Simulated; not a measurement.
# SbH₃ with SbH₃: structure and interaction energy

Aim: relax the pair, then compute its interaction energy with counterpoise at many levels, up to CCSD(T).

The runs use an electronic-structure code, Gaussian basis; PBE0-D4 structure, single points in def2-TZVPPD.

Levels: PBE-D4, revPBE-D4, BLYP-D4, r2SCAN-D4, B97M-V, PBE0-D4, B3LYP-D4, HSE06-D4, wB97X-V, wB97M-V, B2PLYP, Hartree-Fock, MP2, CCSD, CCSD(T). The reference is CCSD(T) extrapolated to the basis limit. For elements past Ar these valence bases correlate outer-core shells poorly, so that limit is rough.

Cores are frozen in the correlated methods. Filled d shells of the heavier atoms are correlated. Core potentials replace the inner electrons past krypton, and spin-orbit coupling is left out. B3LYP uses VWN-RPA correlation. B2PLYP carries no dispersion term here.

176 further runs of the same task are left out: 176 set aside as unsound or not needed. Runs told in other sessions of the task aren't counted.

## (1) Starting geometry

The pair, from a GFN2-xTB docking trial: 8 atoms, charge 0, spin multiplicity 1.

Atoms are counted from 1 here; the program's logs count them from 0.

Bond lengths: Sb1–H2 1.673 Å, Sb1–H3 1.680 Å, Sb1–H4 1.700 Å, Sb5–H6 1.678 Å, Sb5–H7 1.700 Å, Sb5–H8 1.670 Å. Angles: H2–Sb1–H3 89.1°, H2–Sb1–H4 88.0°, H3–Sb1–H4 88.6°, H6–Sb5–H7 88.4°, H6–Sb5–H8 89.0°, H7–Sb5–H8 88.2°.

As a file:

```tsv
atom	x (Å)	y (Å)	z (Å)
Sb1	-0.22910	0.46720	-1.65790
H2	-1.20870	-0.69270	-0.95440
H3	0.97260	-0.69350	-1.83610
H4	-0.85420	-0.00700	-3.16650
Sb5	0.78400	0.58130	1.42450
H6	-0.79270	1.02500	1.79120
H7	1.04800	0.32670	3.08480
H8	0.28000	-1.00710	1.31430
```

Atoms 1 to 4 are fragment A (SbH₃), the rest fragment B (SbH₃).

## (2) A first relaxation in a small basis

pre/in.yaml reads:

```yaml
crystal:
  periodic: [false, false, false]
  atoms:
    - {symbol: Sb, position_ang: [-0.229100, 0.467200, -1.657900]}
    - {symbol: H, position_ang: [-1.208700, -0.692700, -0.954400]}
    - {symbol: H, position_ang: [0.972600, -0.693500, -1.836100]}
    - {symbol: H, position_ang: [-0.854200, -0.007000, -3.166500]}
    - {symbol: Sb, position_ang: [0.784000, 0.581300, 1.424500]}
    - {symbol: H, position_ang: [-0.792700, 1.025000, 1.791200]}
    - {symbol: H, position_ang: [1.048000, 0.326700, 3.084800]}
    - {symbol: H, position_ang: [0.280000, -1.007100, 1.314300]}
basis:
  gaussian: {orbitals: def2-SVP}
hamiltonian: {xc: pbe, dispersion: d4}
relax: {f_tol: 0.03, max_steps: 250}
```

Command:

```sh
dft run in.yaml --threads 4 --pin off --events-out ev --progress --plain --max-ram 9574MiB
```

The program printed (excerpt; [...] marks lines left out):

```text
Functional definition: PBE
  name "PBE"
  cite "Perdew, Burke & Ernzerhof, Phys. Rev. Lett. 77, 3865 (1996) doi:10.1103/PhysRevLett.77.3865"
  parent pbe
[...]
980 factors; their error is unknown
[...]
mean field -13170.17507838 eV, -483.9950070652 hartree, gradient 6.0e-5 eV, S^2 0.000000; 0 other end points of the search recorded, 0 dependent functions left out
[...]
reference -13170.17511665 eV, -483.9950084717 hartree; 26, 26 occupied and 56, 56 virtual orbitals, 980 factors
relax step   1: F+E_penalty+E_count = -13170.35291986 eV  Δ(F+E_penalty+E_count) = +0.000e0 eV  max|allowed force component| = 1.011e0 eV/Å  Δτ_max = 0.0000 Å  (22 SCF iters, accepted)
[...]
Atom 0 at    -0.314725     0.458662    -2.050946 Å, force     0.010819     0.002093     0.003942 eV/Å
Atom 1 at    -1.293754    -0.663123    -1.163454 Å, force    -0.003459    -0.004930    -0.000591 eV/Å
Atom 2 at     0.971622    -0.701159    -2.118696 Å, force    -0.002310     0.000526    -0.006660 eV/Å
Atom 3 at    -0.960108    -0.138755    -3.545638 Å, force    -0.002236    -0.000393    -0.004886 eV/Å
Atom 4 at     0.893357     0.634061     1.807147 Å, force    -0.005666     0.006586    -0.004868 eV/Å
Atom 5 at    -0.754874     1.111255     2.051813 Å, force     0.002285     0.000883     0.006061 eV/Å
Atom 6 at     1.069160     0.298233     3.499479 Å, force     0.001953     0.000192     0.003369 eV/Å
Atom 7 at     0.389222    -0.999275     1.520195 Å, force    -0.001387    -0.004956     0.003633 eV/Å
Dipole moment:     0.042146     0.078707    -0.016918 e Å
```

Run time: 3 s. Hardware: 4 threads of Arm Neoverse V2, shared host.

The steps of the relaxation:

```tsv
step	energy from step 1 (eV)	largest force component (eV/Å)
1	0.0000	1.0107
2	-0.2512	0.2565
3	-0.3188	0.0930
4	-0.3230	0.0108
```

Close pairs (by a distance rule), those that changed most:

```tsv
bond	before (Å)	after (Å)	change (Å)
Sb5–H8	1.670	1.733	+0.063
Sb1–H2	1.673	1.733	+0.060
Sb5–H6	1.678	1.733	+0.055
Sb1–H3	1.680	1.733	+0.053
Sb5–H7	1.700	1.734	+0.034
Sb1–H4	1.700	1.734	+0.034
```

## (3) Relaxation at PBE0-D4

relax/in.yaml reads:

```yaml
crystal:
  periodic: [false, false, false]
  atoms:
    - {symbol: Sb, position_ang: [-0.314725, 0.458662, -2.050946]}
    - {symbol: H, position_ang: [-1.293754, -0.663123, -1.163454]}
    - {symbol: H, position_ang: [0.971622, -0.701159, -2.118696]}
    - {symbol: H, position_ang: [-0.960108, -0.138755, -3.545638]}
    - {symbol: Sb, position_ang: [0.893357, 0.634061, 1.807147]}
    - {symbol: H, position_ang: [-0.754874, 1.111255, 2.051813]}
    - {symbol: H, position_ang: [1.069160, 0.298233, 3.499479]}
    - {symbol: H, position_ang: [0.389222, -0.999275, 1.520195]}
basis:
  gaussian: {orbitals: def2-TZVP}
hamiltonian: {xc: pbe0, dispersion: d4}
relax: {f_tol: 0.005, max_steps: 200}
```

Command:

```sh
dft run in.yaml --threads 4 --pin off --events-out ev --progress --plain --max-ram 9574MiB
```

The program printed:

```text
Functional definition: PBE0
  name "PBE0"
  cite "Adamo & Barone, J. Chem. Phys. 110, 6158 (1999) doi:10.1063/1.478522"
[... 2 set-up lines as earlier in the session ...]
  parameter a = 0.25
  parameter kappa = 0.804
  parameter beta = 0.06672455060314922
  exchange = (1 - a)*pbe_x(kappa = kappa, mu = beta*pi^2/3) + a*exact_x
  correlation = pbe_c(beta = beta)
1146 factors; their error is unknown
mean field evaluation 1: about -13171.1296 eV, gradient 1.2e1 eV
mean field evaluation 2: about -13171.2797 eV, gradient 1.1e1 eV
mean field evaluation 4: about -13171.5554 eV, gradient 4.6e-1 eV
mean field evaluation 8: about -13171.9091 eV, gradient 1.3e-1 eV
mean field -13171.90908400 eV, -484.0587305965 hartree, gradient 1.1e-5 eV, S^2 0.000000; 0 other end points of the search recorded, 0 dependent functions left out
the calculation of the forces begins
reference -13171.90912277 eV, -484.0587320210 hartree; 26, 26 occupied and 110, 110 virtual orbitals, 1146 factors
relax step   1: F+E_penalty+E_count = -13172.03843170 eV  Δ(F+E_penalty+E_count) = +0.000e0 eV  max|allowed force component| = 6.671e-1 eV/Å  Δτ_max = 0.0000 Å  (24 SCF iters, accepted)
these checks for a lower state are left out or cut short: starts, cluster_reference, orbital_swaps, neighbouring_geometries, increment
1146 factors; their error is unknown
mean field evaluation 16: about -13171.5353 eV, gradient 7.0e0 eV
mean field -13171.92391086 eV, -484.0592754732 hartree, gradient 6.3e-6 eV, S^2 0.000000; 0 other end points of the search recorded, 0 dependent functions left out
the calculation of the forces begins
reference -13171.92394995 eV, -484.0592769098 hartree; 26, 26 occupied and 110, 110 virtual orbitals, 1146 factors
relax step   2: F+E_penalty+E_count = -13172.05127020 eV  Δ(F+E_penalty+E_count) = -1.284e-2 eV  max|allowed force component| = 5.281e-1 eV/Å  Δτ_max = 0.0629 Å  (28 SCF iters, accepted)
these checks for a lower state are left out or cut short: starts, cluster_reference, orbital_swaps, neighbouring_geometries, increment
1146 factors; their error is unknown
mean field -13171.94085371 eV, -484.0598981118 hartree, gradient 7.5e-6 eV, S^2 0.000000; 0 other end points of the search recorded, 0 dependent functions left out
the calculation of the forces begins
reference -13171.94089269 eV, -484.0598995440 hartree; 26, 26 occupied and 110, 110 virtual orbitals, 1146 factors
relax step   3: F+E_penalty+E_count = -13172.06890364 eV  Δ(F+E_penalty+E_count) = -1.763e-2 eV  max|allowed force component| = 1.831e-2 eV/Å  Δτ_max = 0.0291 Å  (29 SCF iters, accepted)
[... from here on, the SCF cycles and remarks between the steps are left out ...]
relax step   4: F+E_penalty+E_count = -13172.06898065 eV  Δ(F+E_penalty+E_count) = -7.701e-5 eV  max|allowed force component| = 4.214e-3 eV/Å  Δτ_max = 0.0033 Å  (30 SCF iters, accepted)
relax step   5: F+E_penalty+E_count = -13172.06902602 eV  Δ(F+E_penalty+E_count) = -4.537e-5 eV  max|allowed force component| = 7.648e-3 eV/Å  Δτ_max = 0.0035 Å  (30 SCF iters, accepted)
relax step   6: F+E_penalty+E_count = -13172.06948151 eV  Δ(F+E_penalty+E_count) = -4.555e-4 eV  max|allowed force component| = 5.940e-2 eV/Å  Δτ_max = 0.0644 Å  (28 SCF iters, accepted)
relax step   7: F+E_penalty+E_count = -13172.06969495 eV  Δ(F+E_penalty+E_count) = -2.134e-4 eV  max|allowed force component| = 3.842e-2 eV/Å  Δτ_max = 0.0141 Å  (30 SCF iters, accepted)
relax step   8: F+E_penalty+E_count = -13172.07018109 eV  Δ(F+E_penalty+E_count) = -4.861e-4 eV  max|allowed force component| = 1.889e-2 eV/Å  Δτ_max = 0.0470 Å  (28 SCF iters, accepted)
relax step   9: F+E_penalty+E_count = -13172.07048129 eV  Δ(F+E_penalty+E_count) = -3.002e-4 eV  max|allowed force component| = 2.049e-2 eV/Å  Δτ_max = 0.0527 Å  (28 SCF iters, accepted)
relax step  10: F+E_penalty+E_count = -13172.06870203 eV  Δ(F+E_penalty+E_count) = +1.779e-3 eV  max|allowed force component| = 1.361e-1 eV/Å  Δτ_max = 0.1988 Å  (28 SCF iters, rejected (line search))
relax step  11: F+E_penalty+E_count = -13172.07141036 eV  Δ(F+E_penalty+E_count) = -9.291e-4 eV  max|allowed force component| = 4.951e-2 eV/Å  Δτ_max = 0.0978 Å  (29 SCF iters, accepted)
relax step  12: F+E_penalty+E_count = -13172.07244644 eV  Δ(F+E_penalty+E_count) = -1.036e-3 eV  max|allowed force component| = 1.061e-1 eV/Å  Δτ_max = 0.0975 Å  (29 SCF iters, accepted)
relax step  13: F+E_penalty+E_count = -13172.07320445 eV  Δ(F+E_penalty+E_count) = -7.580e-4 eV  max|allowed force component| = 1.207e-1 eV/Å  Δτ_max = 0.0489 Å  (28 SCF iters, accepted)
relax step  14: F+E_penalty+E_count = -13172.07062628 eV  Δ(F+E_penalty+E_count) = +2.578e-3 eV  max|allowed force component| = 3.562e-1 eV/Å  Δτ_max = 0.1951 Å  (29 SCF iters, rejected (line search))
relax step  15: F+E_penalty+E_count = -13172.07820486 eV  Δ(F+E_penalty+E_count) = -5.000e-3 eV  max|allowed force component| = 1.948e-2 eV/Å  Δτ_max = 0.0976 Å  (28 SCF iters, accepted)
relax step  16: F+E_penalty+E_count = -13172.08035473 eV  Δ(F+E_penalty+E_count) = -2.150e-3 eV  max|allowed force component| = 7.237e-2 eV/Å  Δτ_max = 0.0974 Å  (28 SCF iters, accepted)
relax step  17: F+E_penalty+E_count = -13172.06877930 eV  Δ(F+E_penalty+E_count) = +1.158e-2 eV  max|allowed force component| = 2.677e-1 eV/Å  Δτ_max = 0.1411 Å  (28 SCF iters, rejected (line search))
relax step  18: F+E_penalty+E_count = -13172.08209762 eV  Δ(F+E_penalty+E_count) = -1.743e-3 eV  max|allowed force component| = 7.994e-3 eV/Å  Δτ_max = 0.0622 Å  (28 SCF iters, accepted)
relax step  19: F+E_penalty+E_count = -13172.08250296 eV  Δ(F+E_penalty+E_count) = -4.053e-4 eV  max|allowed force component| = 1.416e-2 eV/Å  Δτ_max = 0.0354 Å  (28 SCF iters, accepted)
relax step  20: F+E_penalty+E_count = -13172.08263897 eV  Δ(F+E_penalty+E_count) = -1.360e-4 eV  max|allowed force component| = 5.928e-2 eV/Å  Δτ_max = 0.0787 Å  (28 SCF iters, accepted)
relax step  21: F+E_penalty+E_count = -13172.08277655 eV  Δ(F+E_penalty+E_count) = -1.376e-4 eV  max|allowed force component| = 5.242e-2 eV/Å  Δτ_max = 0.0128 Å  (31 SCF iters, accepted)
relax step  22: F+E_penalty+E_count = -13172.08328350 eV  Δ(F+E_penalty+E_count) = -5.070e-4 eV  max|allowed force component| = 3.575e-3 eV/Å  Δτ_max = 0.0299 Å  (29 SCF iters, accepted)
relax step  23: F+E_penalty+E_count = -13172.08345822 eV  Δ(F+E_penalty+E_count) = -1.747e-4 eV  max|allowed force component| = 2.513e-2 eV/Å  Δτ_max = 0.0371 Å  (28 SCF iters, accepted)
relax step  24: F+E_penalty+E_count = -13172.08356525 eV  Δ(F+E_penalty+E_count) = -1.070e-4 eV  max|allowed force component| = 4.722e-2 eV/Å  Δτ_max = 0.0391 Å  (29 SCF iters, accepted)
relax step  25: F+E_penalty+E_count = -13172.08364767 eV  Δ(F+E_penalty+E_count) = -8.242e-5 eV  max|allowed force component| = 3.705e-2 eV/Å  Δτ_max = 0.0174 Å  (29 SCF iters, accepted)
relax step  26: F+E_penalty+E_count = -13172.08376839 eV  Δ(F+E_penalty+E_count) = -1.207e-4 eV  max|allowed force component| = 1.434e-2 eV/Å  Δτ_max = 0.0158 Å  (30 SCF iters, accepted)
relax step  27: F+E_penalty+E_count = -13172.08389273 eV  Δ(F+E_penalty+E_count) = -1.243e-4 eV  max|allowed force component| = 1.158e-2 eV/Å  Δτ_max = 0.0399 Å  (28 SCF iters, accepted)
relax step  28: F+E_penalty+E_count = -13172.08378190 eV  Δ(F+E_penalty+E_count) = +1.108e-4 eV  max|allowed force component| = 3.743e-2 eV/Å  Δτ_max = 0.0657 Å  (29 SCF iters, rejected (line search))
relax step  29: F+E_penalty+E_count = -13172.08399915 eV  Δ(F+E_penalty+E_count) = -1.064e-4 eV  max|allowed force component| = 1.369e-2 eV/Å  Δτ_max = 0.0320 Å  (28 SCF iters, accepted)
relax step  30: F+E_penalty+E_count = -13172.08379585 eV  Δ(F+E_penalty+E_count) = +2.033e-4 eV  max|allowed force component| = 4.394e-2 eV/Å  Δτ_max = 0.0953 Å  (28 SCF iters, rejected (line search))
relax step  31: F+E_penalty+E_count = -13172.08386404 eV  Δ(F+E_penalty+E_count) = +1.351e-4 eV  max|allowed force component| = 2.257e-2 eV/Å  Δτ_max = 0.0465 Å  (28 SCF iters, rejected (line search))
relax step  32: F+E_penalty+E_count = -13172.08392665 eV  Δ(F+E_penalty+E_count) = +7.251e-5 eV  max|allowed force component| = 1.586e-2 eV/Å  Δτ_max = 0.0232 Å  (30 SCF iters, rejected (line search))
relax step  33: F+E_penalty+E_count = -13172.08406329 eV  Δ(F+E_penalty+E_count) = -6.414e-5 eV  max|allowed force component| = 1.304e-3 eV/Å  Δτ_max = 0.0112 Å  (30 SCF iters, accepted)
relax step  34: F+E_penalty+E_count = -13172.08411620 eV  Δ(F+E_penalty+E_count) = -5.291e-5 eV  max|allowed force component| = 1.723e-2 eV/Å  Δτ_max = 0.0489 Å  (28 SCF iters, accepted)
relax step  35: F+E_penalty+E_count = -13172.08413439 eV  Δ(F+E_penalty+E_count) = -1.819e-5 eV  max|allowed force component| = 1.055e-2 eV/Å  Δτ_max = 0.0073 Å  (30 SCF iters, accepted)
these checks for a lower state are left out or cut short: starts, cluster_reference, orbital_swaps, neighbouring_geometries, increment
1146 factors; their error is unknown
mean field evaluation 256: about -13171.9576 eV, gradient 6.7e-1 eV
mean field -13171.95801723 eV, -484.0605288593 hartree, gradient 7.5e-6 eV, S^2 0.000000; 0 other end points of the search recorded, 0 dependent functions left out
the calculation of the forces begins
reference -13171.95805727 eV, -484.0605303310 hartree; 26, 26 occupied and 110, 110 virtual orbitals, 1146 factors
relax step  36: F+E_penalty+E_count = -13172.08415774 eV  Δ(F+E_penalty+E_count) = -2.335e-5 eV  max|allowed force component| = 4.667e-3 eV/Å  Δτ_max = 0.0073 Å  (30 SCF iters, accepted)
1146 factors; their error is unknown
mean field -13171.95801723 eV, -484.0605288593 hartree, gradient 7.5e-6 eV, S^2 0.000000; 1 other end points of the search recorded, 0 dependent functions left out
the calculation of the forces begins
reference -13171.95805727 eV, -484.0605303310 hartree; 26, 26 occupied and 110, 110 virtual orbitals, 1146 factors
Total energy: -13172.08419779 eV, -484.0651659094 hartree
Atom 0 at    -0.217792     0.539524    -2.246567 Å, force     0.002429    -0.004433     0.002988 eV/Å
Atom 1 at    -1.264310    -0.388834    -1.264450 Å, force     0.002095     0.001633    -0.002078 eV/Å
Atom 2 at     0.984641    -0.670111    -2.184559 Å, force    -0.004667     0.003065     0.000018 eV/Å
Atom 3 at    -0.889986    -0.136100    -3.667636 Å, force    -0.000234    -0.000622    -0.002010 eV/Å
Atom 4 at     0.636894     0.277007     1.696227 Å, force    -0.003001    -0.000867     0.001735 eV/Å
Atom 5 at    -0.838253     0.961495     2.213352 Å, force     0.002029    -0.001012    -0.000065 eV/Å
Atom 6 at     1.400271     0.677539     3.169415 Å, force     0.000413     0.000565     0.000792 eV/Å
Atom 7 at     0.188436    -1.260622     2.284120 Å, force     0.000935     0.001671    -0.001380 eV/Å
Dipole moment:     0.057498     0.075351    -0.012375 e Å
```

Wall time 51 s (4 threads of Arm Neoverse V2, shared host).

Relaxation path: (not every step is listed) (the energy doesn't fall at every step)

```tsv
step	energy from step 1 (eV)	largest force component (eV/Å)
1	0.0000	0.6671
2	-0.0128	0.5281
3	-0.0305	0.0183
4	-0.0305	0.0042
5	-0.0306	0.0076
6	-0.0311	0.0594
7	-0.0313	0.0384
8	-0.0317	0.0189
9	-0.0320	0.0205
11	-0.0330	0.0495
13	-0.0348	0.1207
15	-0.0398	0.0195
17	-0.0303	0.2677
19	-0.0441	0.0142
21	-0.0443	0.0524
23	-0.0450	0.0251
25	-0.0452	0.0370
27	-0.0455	0.0116
29	-0.0456	0.0137
31	-0.0454	0.0226
32	-0.0455	0.0159
33	-0.0456	0.0013
34	-0.0457	0.0172
35	-0.0457	0.0106
36	-0.0457	0.0047
```

Close pairs (by a distance rule), those that changed most:

```tsv
bond	before (Å)	after (Å)	change (Å)
Sb5–H7	1.734	1.707	-0.027
Sb5–H8	1.733	1.706	-0.027
Sb5–H6	1.733	1.706	-0.027
Sb1–H3	1.733	1.707	-0.027
Sb1–H2	1.733	1.709	-0.024
Sb1–H4	1.734	1.711	-0.023
```

The shortest distance between the fragments is H2–Sb5, 3.58 Å; measured against covalent radii the tightest is Sb1–Sb5, 4.04 Å.

Counterpoise needs three runs a level at this geometry: the pair (ab), and each fragment in the basis of the whole pair, with ghost atoms in place of the other (a, b).

## (4) PBE-D4/def2-TZVPPD

ab/in.yaml reads:

```yaml
crystal:
  periodic: [false, false, false]
  atoms:
    - {symbol: Sb, position_ang: [-0.217792, 0.539524, -2.246567]}
    - {symbol: H, position_ang: [-1.264310, -0.388834, -1.264450]}
    - {symbol: H, position_ang: [0.984641, -0.670111, -2.184559]}
    - {symbol: H, position_ang: [-0.889986, -0.136100, -3.667636]}
    - {symbol: Sb, position_ang: [0.636894, 0.277007, 1.696227]}
    - {symbol: H, position_ang: [-0.838253, 0.961495, 2.213352]}
    - {symbol: H, position_ang: [1.400271, 0.677539, 3.169415]}
    - {symbol: H, position_ang: [0.188436, -1.260622, 2.284120]}
basis:
  gaussian: {orbitals: "def2-TZVPPD.json"}
hamiltonian: {xc: pbe, dispersion: d4}
```

a/in.yaml reads:

```yaml
crystal:
  periodic: [false, false, false]
  atoms:
    - {symbol: Sb, position_ang: [-0.217792, 0.539524, -2.246567]}
    - {symbol: H, position_ang: [-1.264310, -0.388834, -1.264450]}
    - {symbol: H, position_ang: [0.984641, -0.670111, -2.184559]}
    - {symbol: H, position_ang: [-0.889986, -0.136100, -3.667636]}
basis:
  gaussian:
    orbitals: "def2-TZVPPD.json"
    ghost_atoms:
      - {symbol: Sb, position_ang: [0.636894, 0.277007, 1.696227]}
      - {symbol: H, position_ang: [-0.838253, 0.961495, 2.213352]}
      - {symbol: H, position_ang: [1.400271, 0.677539, 3.169415]}
      - {symbol: H, position_ang: [0.188436, -1.260622, 2.284120]}
hamiltonian: {xc: pbe, dispersion: d4}
```

b/in.yaml reads:

```yaml
crystal:
  periodic: [false, false, false]
  atoms:
    - {symbol: Sb, position_ang: [0.636894, 0.277007, 1.696227]}
    - {symbol: H, position_ang: [-0.838253, 0.961495, 2.213352]}
    - {symbol: H, position_ang: [1.400271, 0.677539, 3.169415]}
    - {symbol: H, position_ang: [0.188436, -1.260622, 2.284120]}
basis:
  gaussian:
    orbitals: "def2-TZVPPD.json"
    ghost_atoms:
      - {symbol: Sb, position_ang: [-0.217792, 0.539524, -2.246567]}
      - {symbol: H, position_ang: [-1.264310, -0.388834, -1.264450]}
      - {symbol: H, position_ang: [0.984641, -0.670111, -2.184559]}
      - {symbol: H, position_ang: [-0.889986, -0.136100, -3.667636]}
hamiltonian: {xc: pbe, dispersion: d4}
```

The basis file named in the input lies beside it (Basis Set Exchange, JSON).

One command serves all of them, each in its own folder.

Command:

```sh
dft run in.yaml --threads 4 --pin off --events-out ev --progress --plain --max-ram 9574MiB
```

Output in ab (excerpt; [...] marks lines left out):

```text
[... 4 set-up lines as earlier in the session ...]
[...]
1180 factors; their error is unknown
[...]
mean field -13171.20290719 eV, -484.0327790774 hartree, gradient 6.6e-5 eV, S^2 0.000000; 0 other end points of the search recorded, 0 dependent functions left out
reference -13171.20296116 eV, -484.0327810605 hartree; 26, 26 occupied and 188, 188 virtual orbitals, 1180 factors
Total energy: -13171.34865308 eV, -484.0381351397 hartree
```

Log of a (excerpt; [...] marks lines left out):

```text
[... 4 set-up lines as earlier in the session ...]
[...]
1074 factors; their error is unknown
[...]
mean field -6585.59235414 eV, -242.0160551398 hartree, gradient 2.2e-5 eV, S^2 0.000000; 0 other end points of the search recorded, 0 dependent functions left out
reference -6585.59239561 eV, -242.0160566640 hartree; 13, 13 occupied and 201, 201 virtual orbitals, 1074 factors
Total energy: -6585.63423975 eV, -242.0175944075 hartree
```

b printed (excerpt; [...] marks lines left out):

```text
[... 4 set-up lines as earlier in the session ...]
[...]
1074 factors; their error is unknown
[...]
mean field -6585.58996207 eV, -242.0159672329 hartree, gradient 1.3e-5 eV, S^2 0.000000; 0 other end points of the search recorded, 0 dependent functions left out
reference -6585.59000770 eV, -242.0159689099 hartree; 13, 13 occupied and 201, 201 virtual orbitals, 1074 factors
Total energy: -6585.63184459 eV, -242.0175063872 hartree
```

They took 1.4 s (ab), 1 s (a), 1 s (b) on 4 threads of Arm Neoverse V2, shared host.

E(ab) − E(a) − E(b) = -7.97 kJ/mol.

(Part 1 of 4 ends here.)
